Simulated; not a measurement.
# C₂Cl₂FI: single points with varied inputs

How do the results and run time of C₂Cl₂FI respond when the settings are drawn wide?

The runs use an electronic-structure code, Gaussian basis; the settings change from run to run.

### Step 1. The molecule

The geometry comes from an earlier relaxation with PBE0-D4 in a triple-zeta def2 set; it is a stationary point. I takes a core potential in def2 sets; no spin-orbit term is included.

SMILES `F/C(Cl)=C(/Cl)I`, 6 atoms, charge 0, spin multiplicity 1.

Atoms are counted from 1 here; the program's logs count them from 0.

Bond lengths: F1–C2 1.320 Å, C2–Cl3 1.695 Å, C2–C4 1.332 Å, C4–Cl5 1.701 Å, C4–I6 2.071 Å. Angles: F1–C2–Cl3 113.1°, F1–C2–C4 121.6°, Cl3–C2–C4 125.3°, C2–C4–Cl5 121.9°, C2–C4–I6 120.3°, Cl5–C4–I6 117.8°.

### Step 2. B97M-V/def2-SVPD

This run has coordinates scaled by 0.96, a point charge of 1.00 e beside it, high accuracy.

in.yaml

```yaml
crystal:
  periodic: [false, false, false]
  atoms:
    - {symbol: F, position_ang: [0.731408, 1.130511, 1.052572]}
    - {symbol: C, position_ang: [0.162474, 0.071581, 0.652610]}
    - {symbol: Cl, position_ang: [-0.123735, -0.990545, 1.851861]}
    - {symbol: C, position_ang: [-0.138669, -0.103970, -0.577500]}
    - {symbol: Cl, position_ang: [-0.872045, -1.465965, -1.100296]}
    - {symbol: I, position_ang: [0.280983, 1.297044, -1.923599]}
basis:
  gaussian: {orbitals: def2-SVPD, point_charges: [{charge: 1.00, position_ang: [3.343, 0.365, 0.165]}]}
hamiltonian: {xc: {name: B97M-V}}
accuracy: high
```

Run with:

```bash
dft run in.yaml --threads 4 --pin off --events-out ev --progress --plain --max-ram 10444MiB
```

The program printed (excerpt; [...] marks lines left out):

```text
Functional definition: B97M-V
  name "B97M-V"
  cite "Mardirossian & Head-Gordon, J. Chem. Phys. 142, 074111 (2015) doi:10.1063/1.4907719"
  cite "Becke, J. Chem. Phys. 107, 8554 (1997) doi:10.1063/1.475007"
  cite "Vydrov & Van Voorhis, J. Chem. Phys. 133, 244103 (2010) doi:10.1063/1.3521275"
  # Of w^i u^j: cxij and so on, Table III.
[...]
  gx(w, u) = cx00 + cx01*u + cx02*u^2 + (cx10 + cx11*u)*w
  gss(w, u) = css00 + css02*u^2 + css10*w + (css32*w^3 + css42*w^4)*u^2
  gos(w, u) = cos00 + cos01*u + cos03*u^3 + cos10*w + cos32*w^3*u^2
[...]
      + integral(e_c_pw_mod_opposite_spin*gos(b97_w_opposite, b97_u_opposite)) + vv10(b, c)
3110 factors; integrals over basis functions are off by at most 4.1e-9 eV
[...]
mean field -37916.62650593 eV, -1393.4103232803 hartree, gradient 9.0e-8 eV, S^2 0.000000; 0 other end points of the search recorded, 0 dependent functions left out
reference -37916.62651236 eV, -1393.4103235168 hartree; 40, 40 occupied and 112, 112 virtual orbitals, 3110 factors
Total energy: -37916.62651236 eV, -1393.4103235168 hartree
```

Wall time 25 s (4 threads of AMD EPYC 7B13, shared host); peak memory 0.97 GiB.

### Step 3. MP2/def2-TZVP

This run has charge +1, multiplicity 2, correlated electrons set to all.

in.yaml

```yaml
crystal:
  periodic: [false, false, false]
  atoms:
    - {symbol: F, position_ang: [0.761883, 1.177615, 1.096429]}
    - {symbol: C, position_ang: [0.169243, 0.074563, 0.679802]}
    - {symbol: Cl, position_ang: [-0.128890, -1.031818, 1.929022]}
    - {symbol: C, position_ang: [-0.144447, -0.108302, -0.601563]}
    - {symbol: Cl, position_ang: [-0.908380, -1.527047, -1.146141]}
    - {symbol: I, position_ang: [0.292690, 1.351087, -2.003749]}
basis:
  gaussian: {orbitals: def2-TZVP}
total_charge: 1
magnetization: {spin_polarized: true, initial_magnetization: 1}
hamiltonian: {xc: {name: HF}}
correlation: {method: mp2, electrons: all}
output: {forces: true}
```

Launched as before.

The program printed (excerpt; [...] marks lines left out):

```text
Functional definition: HF
  name "HF"
  cite "Fock, Z. Phys. 61, 126 (1930) doi:10.1007/BF01340294"
  parent pbe
[...]
1532 factors; integrals over basis functions are off by at most 7.7e-4 eV
[...]
mean field -37838.86298216 eV, -1390.5525664920 hartree, gradient 5.4e-6 eV, S^2 0.765551; 4 other end points of the search recorded, 0 dependent functions left out
reference -37838.86298216 eV, -1390.5525664920 hartree; 40, 39 occupied and 177, 178 virtual orbitals, 1532 factors
second order -47.59272055 eV of doubles, -0.00000000 eV of singles
[...]
Total energy: -37886.45570271 eV, -1392.3015667126 hartree
Atom 0 at     0.761883     1.177615     1.096429 Å, force    -0.469802    -0.786094    -0.564297 eV/Å
Atom 1 at     0.169243     0.074563     0.679802 Å, force     0.948865     0.457479     4.128574 eV/Å
Atom 2 at    -0.128890    -1.031818     1.929022 Å, force     0.184434     0.827852    -1.151724 eV/Å
Atom 3 at    -0.144447    -0.108302    -0.601563 Å, force    -0.638340     0.362444    -4.551475 eV/Å
Atom 4 at    -0.908380    -1.527047    -1.146141 Å, force     0.367359     0.634613     0.387625 eV/Å
Atom 5 at     0.292690     1.351087    -2.003749 Å, force    -0.392516    -1.496294     1.751298 eV/Å
Dipole moment:    -0.038720    -0.104877     0.059545 e Å
```

Wall time 40 s (4 threads of AMD EPYC 7B13, shared host); peak memory 1.1 GiB.

Largest force 4.610 eV/Å, ⟨S²⟩ 0.766.

### Step 4. B2PLYP/def2-mTZVP

This run has multiplicity 3, coordinates scaled by 0.96, density fitting with def2-universal-jkfit, finite nuclei.

in.yaml

```yaml
crystal:
  periodic: [false, false, false]
  atoms:
    - {symbol: F, position_ang: [0.731408, 1.130511, 1.052572]}
    - {symbol: C, position_ang: [0.162474, 0.071581, 0.652610]}
    - {symbol: Cl, position_ang: [-0.123735, -0.990545, 1.851861]}
    - {symbol: C, position_ang: [-0.138669, -0.103970, -0.577500]}
    - {symbol: Cl, position_ang: [-0.872045, -1.465965, -1.100296]}
    - {symbol: I, position_ang: [0.280983, 1.297044, -1.923599]}
basis:
  gaussian: {orbitals: def2-mTZVP, fitting: {mean_field: def2-universal-jkfit}, nuclear_model: gaussian}
magnetization: {spin_polarized: true, initial_magnetization: 2}
hamiltonian: {xc: {name: B2PLYP}}
output: {forces: true}
```

Launched as before.

The program printed (excerpt; [...] marks lines left out):

```text
Functional definition: B2PLYP
  name "B2PLYP"
  cite "Grimme, J. Chem. Phys. 124, 034108 (2006) doi:10.1063/1.2148954"
  cite "Becke, Phys. Rev. A 38, 3098 (1988) doi:10.1103/PhysRevA.38.3098"
  cite "Lee, Yang & Parr, Phys. Rev. B 37, 785 (1988) doi:10.1103/PhysRevB.37.785"
[...]
701 factors; integrals over basis functions are off by at most 1.6e0 eV
[...]
mean field -37903.15039310 eV, -1392.9150852684 hartree, gradient 7.7e-6 eV, S^2 2.017417; 6 other end points of the search recorded, 0 dependent functions left out
17 core orbitals not correlated: weight in the atoms' cores, before any rotation towards them, 1.000 or more for the frozen orbitals, at most 0.000 for the correlated occupied ones
reference -37903.15054861 eV, -1392.9150909834 hartree; 24, 22 occupied and 96, 98 virtual orbitals, 701 factors
second order -29.86888819 eV of doubles, -0.00000000 eV of singles
[...]
Total energy: -37911.21514843 eV, -1393.2114595601 hartree
Atom 0 at     0.731408     1.130511     1.052572 Å, force     1.615746     2.962558     1.255575 eV/Å
Atom 1 at     0.162474     0.071581     0.652610 Å, force     0.128438    -0.345483     1.635645 eV/Å
Atom 2 at    -0.123735    -0.990545     1.851861 Å, force    -0.547421    -2.397484     3.259635 eV/Å
Atom 3 at    -0.138669    -0.103970    -0.577500 Å, force    -1.307870    -2.754673    -0.062170 eV/Å
Atom 4 at    -0.872045    -1.465965    -1.100296 Å, force    -1.489048    -2.836651    -0.874075 eV/Å
Atom 5 at     0.280983     1.297044    -1.923599 Å, force     1.600155     5.371733    -5.214610 eV/Å
Dipole moment:    -0.077505    -0.349549     0.489020 e Å
```

Wall time 15 s (4 threads of AMD EPYC 7B13, shared host); peak memory 0.46 GiB.

Largest force 7.656 eV/Å, dipole 2.91 D, ⟨S²⟩ 2.017.

### Step 5. wB97X/def2-SVP

Options: a point charge of 0.50 e beside it, relativity set to none.

in.yaml

```yaml
crystal:
  periodic: [false, false, false]
  atoms:
    - {symbol: F, position_ang: [0.761883, 1.177615, 1.096429]}
    - {symbol: C, position_ang: [0.169243, 0.074563, 0.679802]}
    - {symbol: Cl, position_ang: [-0.128890, -1.031818, 1.929022]}
    - {symbol: C, position_ang: [-0.144447, -0.108302, -0.601563]}
    - {symbol: Cl, position_ang: [-0.908380, -1.527047, -1.146141]}
    - {symbol: I, position_ang: [0.292690, 1.351087, -2.003749]}
basis:
  gaussian: {orbitals: def2-SVP, point_charges: [{charge: 0.50, position_ang: [5.652, -0.893, -0.906]}]}
hamiltonian: {xc: {name: wB97X}, pseudopotentials: {relativity: none}}
```

The command is unchanged.

The program printed (excerpt; [...] marks lines left out):

```text
Functional definition: wB97X
  name "wB97X"
  cite "Chai & Head-Gordon, J. Chem. Phys. 128, 084106 (2008) doi:10.1063/1.2834918"
  cite "Becke, J. Chem. Phys. 107, 8554 (1997) doi:10.1063/1.475007"
[...]
  # The coefficients of nought are those of the uniform gas.
[...]
      + exact_x_lr(omega)
[...]
      + integral(e_c_pw_opposite_spin*poly(b97_u_opposite, 1, cos1, cos2, cos3, cos4))
1081 factors; integrals over basis functions are off by at most 1.2e-3 eV
209 factors; integrals over basis functions are off by at most 8.1e-6 eV
[...]
mean field -37924.08755597 eV, -1393.6845118119 hartree, gradient 3.2e-5 eV, S^2 0.000000; 0 other end points of the search recorded, 0 dependent functions left out
reference -37924.08753562 eV, -1393.6845110642 hartree; 40, 40 occupied and 64, 64 virtual orbitals, 1081 factors
Total energy: -37924.08753562 eV, -1393.6845110642 hartree
```

It took 2.9 s on 4 threads of AMD EPYC 7B13, shared host; peak memory 0.33 GiB.

### Step 6. wB97X/STO-3G

Options: a grid of angular degree 47, a point charge of 1.00 e beside it.

Changes to in.yaml since step 5:

```diff
@@ -10,3 +10,4 @@
 basis:
-  gaussian: {orbitals: def2-SVP, point_charges: [{charge: 0.50, position_ang: [5.652, -0.893, -0.906]}]}
-hamiltonian: {xc: {name: wB97X}, pseudopotentials: {relativity: none}}
+  gaussian: {orbitals: STO-3G, final_grid: {core_spheres: 20, valence_spheres: 16, degree: 47}, point_charges: [{charge: 1.00, position_ang: [4.136, 0.768, 0.894]}]}
+hamiltonian: {xc: {name: wB97X}}
+output: {forces: true}
```

The command is unchanged.

The program printed (excerpt; [...] marks lines left out):

```text
Functional definition: wB97X
  name "wB97X"
  cite "Chai & Head-Gordon, J. Chem. Phys. 128, 084106 (2008) doi:10.1063/1.2834918"
  cite "Becke, J. Chem. Phys. 107, 8554 (1997) doi:10.1063/1.475007"
[...]
  # The coefficients of nought are those of the uniform gas.
[...]
      + exact_x_lr(omega)
[...]
      + integral(e_c_pw_opposite_spin*poly(b97_u_opposite, 1, cos1, cos2, cos3, cos4))
706 factors; integrals over basis functions are off by at most 2.8e-5 eV
173 factors; integrals over basis functions are off by at most 4.1e-7 eV
[...]
mean field -215977.17519625 eV, -7937.0147938750 hartree, gradient 3.2e-5 eV, S^2 0.000000; 0 other end points of the search recorded, 0 dependent functions left out
[...]
reference -215977.17518170 eV, -7937.0147933403 hartree; 54, 54 occupied and 6, 6 virtual orbitals, 706 factors
Total energy: -215977.17518170 eV, -7937.0147933403 hartree
Atom 0 at     0.761883     1.177615     1.096429 Å, force     1.340033     2.396879     0.791665 eV/Å
Atom 1 at     0.169243     0.074563     0.679802 Å, force    -0.271449     0.380475    -1.590824 eV/Å
Atom 2 at    -0.128890    -1.031818     1.929022 Å, force    -0.664599    -2.436439     2.444263 eV/Å
Atom 3 at    -0.144447    -0.108302    -0.601563 Å, force     0.594385     1.644025    -0.843641 eV/Å
Atom 4 at    -0.908380    -1.527047    -1.146141 Å, force    -1.201958    -2.339552    -0.668739 eV/Å
Atom 5 at     0.292690     1.351087    -2.003749 Å, force     0.145773     0.339028    -0.151714 eV/Å
Dipole moment:     0.053711     0.200323    -0.063079 e Å
```

Wall time 1.5 s (4 threads of AMD EPYC 7B13, shared host).

Largest force 3.515 eV/Å, dipole 1.04 D.

### Step 7. B3LYP/def2-mTZVPP

Options: atoms shaken by 0.03 Å, D3(BJ) dispersion, high accuracy.

in.yaml

```yaml
crystal:
  periodic: [false, false, false]
  atoms:
    - {symbol: F, position_ang: [0.732136, 1.160581, 1.083228]}
    - {symbol: C, position_ang: [0.100393, 0.105625, 0.681342]}
    - {symbol: Cl, position_ang: [-0.139191, -1.055474, 1.940577]}
    - {symbol: C, position_ang: [-0.120498, -0.068972, -0.614227]}
    - {symbol: Cl, position_ang: [-0.936215, -1.518925, -1.152030]}
    - {symbol: I, position_ang: [0.260021, 1.378782, -1.984586]}
basis:
  gaussian: {orbitals: def2-mTZVPP}
hamiltonian: {xc: {name: B3LYP}, dispersion: d3bj}
accuracy: high
```

Launched as before.

The program printed (excerpt; [...] marks lines left out):

```text
Functional definition: B3LYP
  name "B3LYP"
  cite "Stephens, Devlin, Chabalowski & Frisch, J. Phys. Chem. 98, 11623 (1994) doi:10.1021/j100096a001"
  cite "Becke, Phys. Rev. A 38, 3098 (1988) doi:10.1103/PhysRevA.38.3098"
  cite "Lee, Yang & Parr, Phys. Rev. B 37, 785 (1988) doi:10.1103/PhysRevB.37.785"
  cite "Vosko, Wilk & Nusair, Can. J. Phys. 58, 1200 (1980) doi:10.1139/p80-159"
[...]
2888 factors; integrals over basis functions are off by at most 1.6e-8 eV
[...]
mean field -37938.69963400 eV, -1394.2214957753 hartree, gradient 4.7e-8 eV, S^2 0.000000; 0 other end points of the search recorded, 0 dependent functions left out
reference -37938.69967073 eV, -1394.2214971252 hartree; 40, 40 occupied and 112, 112 virtual orbitals, 2888 factors
Total energy: -37939.13591818 eV, -1394.2375289231 hartree
```

Wall time 5.5 s (4 threads of AMD EPYC 7B13, shared host); peak memory 0.8 GiB.

### Step 8. revPBE/def2-TZVPD

This run has charge -1, multiplicity 2, a point charge of -1.00 e beside it, D4 dispersion.

in.yaml

```yaml
crystal:
  periodic: [false, false, false]
  atoms:
    - {symbol: F, position_ang: [0.761883, 1.177615, 1.096429]}
    - {symbol: C, position_ang: [0.169243, 0.074563, 0.679802]}
    - {symbol: Cl, position_ang: [-0.128890, -1.031818, 1.929022]}
    - {symbol: C, position_ang: [-0.144447, -0.108302, -0.601563]}
    - {symbol: Cl, position_ang: [-0.908380, -1.527047, -1.146141]}
    - {symbol: I, position_ang: [0.292690, 1.351087, -2.003749]}
basis:
  gaussian: {orbitals: def2-TZVPD, point_charges: [{charge: -1.00, position_ang: [5.465, -0.110, 0.176]}]}
total_charge: -1
magnetization: {spin_polarized: true, initial_magnetization: 1}
hamiltonian: {xc: {name: revPBE}, dispersion: d4}
```

The command is unchanged.

The program printed (excerpt; [...] marks lines left out):

```text
Functional definition: revPBE
  name "revPBE"
  cite "Zhang & Yang, Phys. Rev. Lett. 80, 890 (1998) doi:10.1103/PhysRevLett.80.890"
  cite "Perdew, Burke & Ernzerhof, Phys. Rev. Lett. 77, 3865 (1996) doi:10.1103/PhysRevLett.77.3865"
[...]
1519 factors; their error is unknown
[...]
mean field -37931.96012385 eV, -1393.9738233453 hartree, gradient 1.3e-5 eV, S^2 0.750910; 10 other end points of the search recorded, 0 dependent functions left out
reference -37931.96018796 eV, -1393.9738257016 hartree; 41, 40 occupied and 224, 225 virtual orbitals, 1519 factors
Total energy: -37932.70613579 eV, -1394.0012387788 hartree
```

Wall time 16 s (4 threads of AMD EPYC 7B13, shared host); peak memory 0.7 GiB.

⟨S²⟩ 0.751.

### Step 9. B2GP-PLYP/def2-SVPD

Options: unrestricted orbitals, the search for lower states set to light.

Changes to in.yaml since step 8:

```diff
@@ -10,5 +10,5 @@
 basis:
-  gaussian: {orbitals: def2-TZVPD, point_charges: [{charge: -1.00, position_ang: [5.465, -0.110, 0.176]}]}
-total_charge: -1
-magnetization: {spin_polarized: true, initial_magnetization: 1}
-hamiltonian: {xc: {name: revPBE}, dispersion: d4}
+  gaussian: {orbitals: def2-SVPD}
+magnetization: {spin_polarized: true, initial_magnetization: 0}
+hamiltonian: {xc: {name: B2GP-PLYP}}
+scf: {lower_state_search: light}
```

Same command.

The program printed (excerpt; [...] marks lines left out):

```text
Functional definition: B2GP-PLYP
  name "B2GP-PLYP"
  cite "Karton, Tarnopolsky, Lamère, Schatz & Martin, J. Phys. Chem. A 112, 12868 (2008) doi:10.1021/jp801805p"
  cite "Becke, Phys. Rev. A 38, 3098 (1988) doi:10.1103/PhysRevA.38.3098"
  cite "Lee, Yang & Parr, Phys. Rev. B 37, 785 (1988) doi:10.1103/PhysRevB.37.785"
[...]
1558 factors; integrals over basis functions are off by at most 8.6e-4 eV
[...]
mean field -37889.30197673 eV, -1392.4061653535 hartree, gradient 3.1e-6 eV, S^2 0.000000; 2 other end points of the search recorded, 0 dependent functions left out
17 core orbitals not correlated: weight in the atoms' cores, before any rotation towards them, 1.000 or more for the frozen orbitals, at most 0.000 for the correlated occupied ones
reference -37889.30210677 eV, -1392.4061701325 hartree; 23, 23 occupied and 112, 112 virtual orbitals, 1558 factors
second order -27.99117198 eV of doubles, -0.00000000 eV of singles
Total energy: -37899.37892869 eV, -1392.7764865075 hartree
```

Run time: 7.5 s. Hardware: 4 threads of AMD EPYC 7B13, shared host; peak memory 0.71 GiB.

⟨S²⟩ 0.000.

### Step 10. All runs side by side

```tsv
level	charge	multiplicity	geometry	functions	energy (eV)	time
B97M-V/def2-SVPD	0	1	scaled, point charge	152	-37916.627	25 s
MP2/def2-TZVP	1	2	relaxed	217	-37886.456	40 s
B2PLYP/def2-mTZVP	0	3	scaled	137	-37911.215	15 s
wB97X/def2-SVP	0	1	relaxed, point charge	104	-37924.088	2.9 s
wB97X/STO-3G	0	1	relaxed, point charge	60	-215977.175	1.5 s
B3LYP/def2-mTZVPP	0	1	shaken	152	-37939.136	5.5 s
revPBE/def2-TZVPD	-1	2	relaxed, point charge	265	-37932.706	16 s
B2GP-PLYP/def2-SVPD	0	1	relaxed	152	-37899.379	7.5 s
```

### Step 11. Summary of results

```
quantity                value
    runs                    8
quickest  wB97X/STO-3G, 1.5 s
 slowest  MP2/def2-TZVP, 40 s
```

**Reading.** The runs differ in state or geometry as well as level, so their energies can't be set against each other. MP2/def2-TZVP took 27 times as long as wB97X/STO-3G. The jobs differ in tasks and options as well as level.
